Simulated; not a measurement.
LiCuAuO2 under changes of volume

One of the cells (13.685 Å³/atom); the others are scaled copies at fixed shape and fractional positions:

```
Au Cu O Li
1.0
     2.83519   -1.65590    0.00000
     2.83519    1.65590    0.00000
    -2.03778    0.00000    7.28757
Au Cu O Li
1 1 2 1
Direct
  0.98375 0.98375 0.94830
  0.53811 0.53811 0.63867
  0.87808 0.87808 0.65117
  0.08049 0.08049 0.22148
  0.42581 0.42581 0.24872
```

The cell comes from a database or a generator and needn't be the stable form of this composition.

- Program: an electronic-structure code
- Functional: PBE
- Potentials or basis: built-in PAW
- Cutoff: 420 eV (not typed: the program's choice for these potentials)
- k mesh: 9 × 9 × 4
- Occupations: fermi-dirac, width 0.05 eV
- Spin: no spin polarisation

```csv
volume (Å³/atom),energy over the lowest point (meV/atom),pressure (GPa),largest force (eV/Å)
12.864,14.57,6.5,0.401
13.138,?,?,?
13.412,1.06,1.7,0.090
13.685,0.00,-0.3,0.301
13.959,2.18,-2.1,0.492
14.233,7.25,-3.6,0.666
14.507,14.85,-5.1,0.823
```

Task: What does the run at 13.138 Å³/atom give?

Result: Energy over the lowest point 5.77 meV/atom; pressure 4.0 GPa; largest force 0.145 eV/Å.

Worked out: A Birch-Murnaghan fit of order 3 (a polynomial in V^(-2/3)) to the other rows has its minimum at 13.63 Å³/atom with B0 = V·E''(V) = 96 GPa and B' = 4.9 at fixed shape and positions, which overstates the stiffness. It gives 5.76 meV/atom at 13.138 Å³/atom, against the run's 5.77, and -dE/dV = 3.9 GPa, against 4.0.

Energies are extrapolated to zero smearing.

Caveats: an odd number of electrons without spin polarisation forces a metal; a magnetic or distorted state may lie lower; the run has no spin polarisation.

Time and hardware: 7 timed runs behind this (PBE single point; inputs of 5 atoms) took 9.5 to 13 s of wall time each (median 11 s), on 2 threads of Arm Neoverse V1. Launch command: `dft run input.yaml --threads 2 --pin off --max-ram 5120MiB --backend cpu --events-out ev --progress --plain --runs-dir out`. The hosts were shared, and the program was a development build.
